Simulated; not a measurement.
# CH4InOS radical: single points with varied inputs, part 2 of 2

Gaussian basis; the settings change from run to run. The steps go on from the part before.

## (7) revPBE/def2-TZVPD

Input file in.yaml:

```yaml
crystal:
  periodic: [false, false, false]
  atoms:
    - {symbol: C, position_ang: [0.651417, 1.405027, -0.080954]}
    - {symbol: O, position_ang: [0.251856, 0.071139, 0.034855]}
    - {symbol: In, position_ang: [-1.591160, -0.701340, -0.183101]}
    - {symbol: S, position_ang: [-1.499976, -3.105884, 0.168163]}
    - {symbol: H, position_ang: [0.469719, 1.819089, -1.081639]}
    - {symbol: H, position_ang: [0.162126, 2.061602, 0.650722]}
    - {symbol: H, position_ang: [1.731128, 1.458013, 0.103338]}
    - {symbol: H, position_ang: [-0.175110, -3.007637, 0.388615]}
basis:
  gaussian: {orbitals: def2-TZVPD}
magnetization: {spin_polarized: true, initial_magnetization: 1}
hamiltonian: {xc: {name: revPBE}}
```

Started as:

```sh
$ dft run in.yaml --threads 4 --pin off --events-out ev --progress --plain --max-ram 10444MiB
```

Log:

```text
Functional definition: revPBE
  name "revPBE"
  cite "Zhang & Yang, Phys. Rev. Lett. 80, 890 (1998) doi:10.1103/PhysRevLett.80.890"
  cite "Perdew, Burke & Ernzerhof, Phys. Rev. Lett. 77, 3865 (1996) doi:10.1103/PhysRevLett.77.3865"
  parameter kappa = 1.245
  parameter beta = 0.06672455060314922
  exchange = pbe_x(kappa = kappa, mu = beta*pi^2/3)
  correlation = pbe_c(beta = beta)
1286 factors; their error is unknown
mean field evaluation 1: about -19147.0511 eV, gradient 5.3e1 eV
mean field evaluation 2: about -18966.7899 eV, gradient 1.6e2 eV
mean field evaluation 4: about -19156.9061 eV, gradient 2.2e1 eV
mean field evaluation 8: about -19159.2545 eV, gradient 3.2e-1 eV
mean field evaluation 16: about -19159.2297 eV, gradient 1.3e-3 eV
mean field -19159.22972755 eV, -704.0887058951 hartree, gradient 1.4e-5 eV, S^2 0.752869; 2 other end points of the search recorded, 0 dependent functions left out
reference -19159.22981330 eV, -704.0887090466 hartree; 28, 27 occupied and 187, 188 virtual orbitals, 1286 factors
Total energy: -19159.22981330 eV, -704.0887090466 hartree
```

Run time: 1.6 s. Hardware: 4 threads of AMD EPYC 9R45, shared host.

⟨S²⟩ 0.753.

## (8) r2SCAN/def2-mTZVP

Set apart from the defaults: restricted open-shell orbitals, atoms shaken by 0.03 Å.

Input file in.yaml:

```yaml
crystal:
  periodic: [false, false, false]
  atoms:
    - {symbol: C, position_ang: [0.657374, 1.452245, -0.083223]}
    - {symbol: O, position_ang: [0.263540, 0.037641, 0.048354]}
    - {symbol: In, position_ang: [-1.560201, -0.643950, -0.161322]}
    - {symbol: S, position_ang: [-1.490667, -3.148227, 0.209041]}
    - {symbol: H, position_ang: [0.423821, 1.833555, -1.092330]}
    - {symbol: H, position_ang: [0.204481, 2.062823, 0.665813]}
    - {symbol: H, position_ang: [1.744891, 1.430926, 0.132640]}
    - {symbol: H, position_ang: [-0.195310, -3.011395, 0.366177]}
basis:
  gaussian: {orbitals: def2-mTZVP}
magnetization: {spin_polarized: false, initial_magnetization: 1}
hamiltonian: {xc: {name: r2SCAN}}
output: {forces: true}
```

Launched as before.

Log, shortened:

```text
Functional definition: r2SCAN
  name "r2SCAN"
  cite "Furness, Kaplan, Ning, Perdew & Sun, J. Phys. Chem. Lett. 11, 8208 (2020) doi:10.1021/acs.jpclett.0c02405"
  cite "Furness, Kaplan, Ning, Perdew & Sun, J. Phys. Chem. Lett. 11, 9248 (2020) doi:10.1021/acs.jpclett.0c03077"
  parent r2scan
[...]
1102 factors; their error is unknown
[...]
mean field -19159.37650315 eV, -704.0940997988 hartree, gradient 3.3e-5 eV, S^2 0.750000; 1 other end points of the search recorded, 0 dependent functions left out
[...]
reference -19159.37652398 eV, -704.0941005645 hartree; 28, 27 occupied and 85, 86 virtual orbitals, 1102 factors
Total energy: -19159.37652398 eV, -704.0941005645 hartree
Atom 0 at     0.657374     1.452245    -0.083223 Å, force     0.642160    -2.049966    -0.327110 eV/Å
Atom 1 at     0.263540     0.037641     0.048354 Å, force     1.268708     1.749144     0.004660 eV/Å
Atom 2 at    -1.560201    -0.643950    -0.161322 Å, force    -1.265936    -1.046573    -0.051836 eV/Å
Atom 3 at    -1.490667    -3.148227     0.209041 Å, force    -1.276079     0.505930    -0.255036 eV/Å
Atom 4 at     0.423821     1.833555    -1.092330 Å, force     0.299703    -0.032693     0.330380 eV/Å
Atom 5 at     0.204481     2.062823     0.665813 Å, force    -0.574837     0.514758     0.582852 eV/Å
Atom 6 at     1.744891     1.430926     0.132640 Å, force    -0.411410     0.312642    -0.463195 eV/Å
Atom 7 at    -0.195310    -3.011395     0.366177 Å, force     1.317692     0.046758     0.179286 eV/Å
Dipole moment:    -0.017625     0.667454    -0.093050 e Å
```

Run time: 2.1 s. Hardware: 4 threads of AMD EPYC 9R45, shared host.

Largest force 2.173 eV/Å, dipole 3.24 D.

## (9) BLYP/x2c-TZVPPall

Set apart from the defaults: D3(BJ) with three-body dispersion.

Input file in.yaml:

```yaml
crystal:
  periodic: [false, false, false]
  atoms:
    - {symbol: C, position_ang: [0.651417, 1.405027, -0.080954]}
    - {symbol: O, position_ang: [0.251856, 0.071139, 0.034855]}
    - {symbol: In, position_ang: [-1.591160, -0.701340, -0.183101]}
    - {symbol: S, position_ang: [-1.499976, -3.105884, 0.168163]}
    - {symbol: H, position_ang: [0.469719, 1.819089, -1.081639]}
    - {symbol: H, position_ang: [0.162126, 2.061602, 0.650722]}
    - {symbol: H, position_ang: [1.731128, 1.458013, 0.103338]}
    - {symbol: H, position_ang: [-0.175110, -3.007637, 0.388615]}
basis:
  gaussian: {orbitals: x2c-TZVPPall}
magnetization: {spin_polarized: true, initial_magnetization: 1}
hamiltonian: {xc: {name: BLYP}, dispersion: d3bjatm}
output: {forces: true}
```

Same command.

Log, shortened:

```text
Functional definition: BLYP
  name "BLYP"
  cite "Becke, Phys. Rev. A 38, 3098 (1988) doi:10.1103/PhysRevA.38.3098"
  cite "Lee, Yang & Parr, Phys. Rev. B 37, 785 (1988) doi:10.1103/PhysRevB.37.785"
[...]
1412 factors; their error is unknown
[...]
mean field -174054.46348122 eV, -6396.3835545821 hartree, gradient 2.5e-5 eV, S^2 0.751911; 2 other end points of the search recorded, 0 dependent functions left out
[...]
reference -174054.46384982 eV, -6396.3835681278 hartree; 42, 41 occupied and 178, 179 virtual orbitals, 1412 factors
Total energy: -174054.81677704 eV, -6396.3965379640 hartree
Relativity: scalar
Atom 0 at     0.651417     1.405027    -0.080954 Å, force     0.209315     0.598006    -0.046202 eV/Å
Atom 1 at     0.251856     0.071139     0.034855 Å, force     0.543343    -0.375758     0.148415 eV/Å
Atom 2 at    -1.591160    -0.701340    -0.183101 Å, force    -0.907902     0.275158    -0.198802 eV/Å
Atom 3 at    -1.499976    -3.105884     0.168163 Å, force    -0.184165    -0.675173     0.061611 eV/Å
Atom 4 at     0.469719     1.819089    -1.081639 Å, force    -0.016151     0.067084    -0.153144 eV/Å
Atom 5 at     0.162126     2.061602     0.650722 Å, force    -0.063404     0.104738     0.114726 eV/Å
Atom 6 at     1.731128     1.458013     0.103338 Å, force     0.182834     0.010747     0.031016 eV/Å
Atom 7 at    -0.175110    -3.007637     0.388615 Å, force     0.236131    -0.004803     0.042380 eV/Å
Dipole moment:    -0.092014     0.402876    -0.072481 e Å
```

It took 1.9 s on 4 threads of AMD EPYC 9R45, shared host.

Largest force 0.969 eV/Å, dipole 2.02 D, ⟨S²⟩ 0.752.

## (10) B3LYP5/def2-mTZVPP

Set apart from the defaults: charge +1, multiplicity 1, atoms shaken by 0.08 Å, a grid of angular degree 23, high accuracy.

Input file in.yaml:

```yaml
crystal:
  periodic: [false, false, false]
  atoms:
    - {symbol: C, position_ang: [0.631417, 1.483719, -0.097492]}
    - {symbol: O, position_ang: [0.245546, 0.159598, -0.038165]}
    - {symbol: In, position_ang: [-1.597827, -0.786820, -0.207543]}
    - {symbol: S, position_ang: [-1.469248, -2.966573, 0.275022]}
    - {symbol: H, position_ang: [0.271989, 1.893348, -1.173771]}
    - {symbol: H, position_ang: [0.219852, 2.134049, 0.573810]}
    - {symbol: H, position_ang: [1.756858, 1.369090, 0.093048]}
    - {symbol: H, position_ang: [-0.301030, -3.079013, 0.289221]}
basis:
  gaussian: {orbitals: def2-mTZVPP, final_grid: {core_spheres: 8, valence_spheres: 7, degree: 23}}
total_charge: 1
hamiltonian: {xc: {name: B3LYP5}}
accuracy: high
output: {forces: true}
```

The command is unchanged.

Log, shortened:

```text
Functional definition: B3LYP5
  name "B3LYP5"
  cite "Stephens, Devlin, Chabalowski & Frisch, J. Phys. Chem. 98, 11623 (1994) doi:10.1021/j100096a001"
  cite "Becke, Phys. Rev. A 38, 3098 (1988) doi:10.1103/PhysRevA.38.3098"
  cite "Lee, Yang & Parr, Phys. Rev. B 37, 785 (1988) doi:10.1103/PhysRevB.37.785"
  cite "Vosko, Wilk & Nusair, Can. J. Phys. 58, 1200 (1980) doi:10.1139/p80-159"
[...]
2681 factors; integrals over basis functions are off by at most 1.4e-8 eV
[...]
mean field -19147.71547502 eV, -703.6655649192 hartree, gradient 3.5e-8 eV, S^2 0.000000; 0 other end points of the search recorded, 0 dependent functions left out
[...]
reference -19147.71551413 eV, -703.6655663567 hartree; 27, 27 occupied and 99, 99 virtual orbitals, 2681 factors
Total energy: -19147.71551413 eV, -703.6655663567 hartree
Atom 0 at     0.631417     1.483719    -0.097492 Å, force     1.324325    -0.419809    -4.463842 eV/Å
Atom 1 at     0.245546     0.159598    -0.038165 Å, force    -2.134939    -1.050832     0.360139 eV/Å
Atom 2 at    -1.597827    -0.786820    -0.207543 Å, force     1.903269     2.263755    -0.130912 eV/Å
Atom 3 at    -1.469248    -2.966573     0.275022 Å, force    -8.161315    -2.275978     0.460571 eV/Å
Atom 4 at     0.271989     1.893348    -1.173771 Å, force     1.751124    -0.521409     2.093376 eV/Å
Atom 5 at     0.219852     2.134049     0.573810 Å, force    -1.091907     1.405693     2.405414 eV/Å
Atom 6 at     1.756858     1.369090     0.093048 Å, force    -1.085906     0.761606    -0.690575 eV/Å
Atom 7 at    -0.301030    -3.079013     0.289221 Å, force     7.495350    -0.163027    -0.034171 eV/Å
Dipole moment:    -0.235992     0.414163    -0.097590 e Å
```

Wall time 1.6 s (4 threads of AMD EPYC 9R45, shared host).

Largest force 8.485 eV/Å.

## (11) All runs side by side

```tsv
level	charge	multiplicity	geometry	functions	energy (eV)	time
r2SCAN50/x2c-TZVPPall	0	2	relaxed	220	-174045.527	4.2 s
LC-wPBE/STO-3G	0	4	shaken	50	-168487.041	1.1 s
SVWN5/def2-mTZVPP	0	2	relaxed	126	-19089.751	0.55 s
revPBE0/ANO-RCC-VTZP	0	2	relaxed	218	-174039.598	77 s
wB97X-V/x2c-TZVPPall	0	2	relaxed	220	-174039.392	5.5 s
revPBE/def2-TZVPD	0	2	relaxed	215	-19159.230	1.6 s
r2SCAN/def2-mTZVP	0	2	shaken	113	-19159.377	2.1 s
BLYP/x2c-TZVPPall	0	2	relaxed	220	-174054.817	1.9 s
B3LYP5/def2-mTZVPP	1	1	shaken	126	-19147.716	1.6 s
```

## (12) Results

This closing draws on all 2 parts.

| quantity | value |
| --- | --- |
| runs | 9 |
| quickest | SVWN5/def2-mTZVPP, 0.55 s |
| slowest | revPBE0/ANO-RCC-VTZP, 77 s |
| spread of total energies, same state and geometry | 154965.1 eV |
| dipole, same state and geometry | 2.02 to 2.39 D |

In words: revPBE0/ANO-RCC-VTZP took 139 times as long as SVWN5/def2-mTZVPP. The jobs differ in tasks and options as well as level. Total energies at one charge and spin differ by 154965 eV between levels, so only differences within one level mean anything. Some of these runs are scalar-relativistic and others not, which shifts the totals of all-electron atoms past neon by several eV an atom and more; core potentials, where a basis has them, take the core out of the total altogether. At the PBE0-D4/def2-TZVP geometry and in the same state, the sound runs without point charges leave forces up to 0.97 eV/Å (BLYP/x2c-TZVPPall), against 2.2 eV/Å where the atoms were moved. At that geometry and state the dipole changes by 18 % between the lowest and highest value.
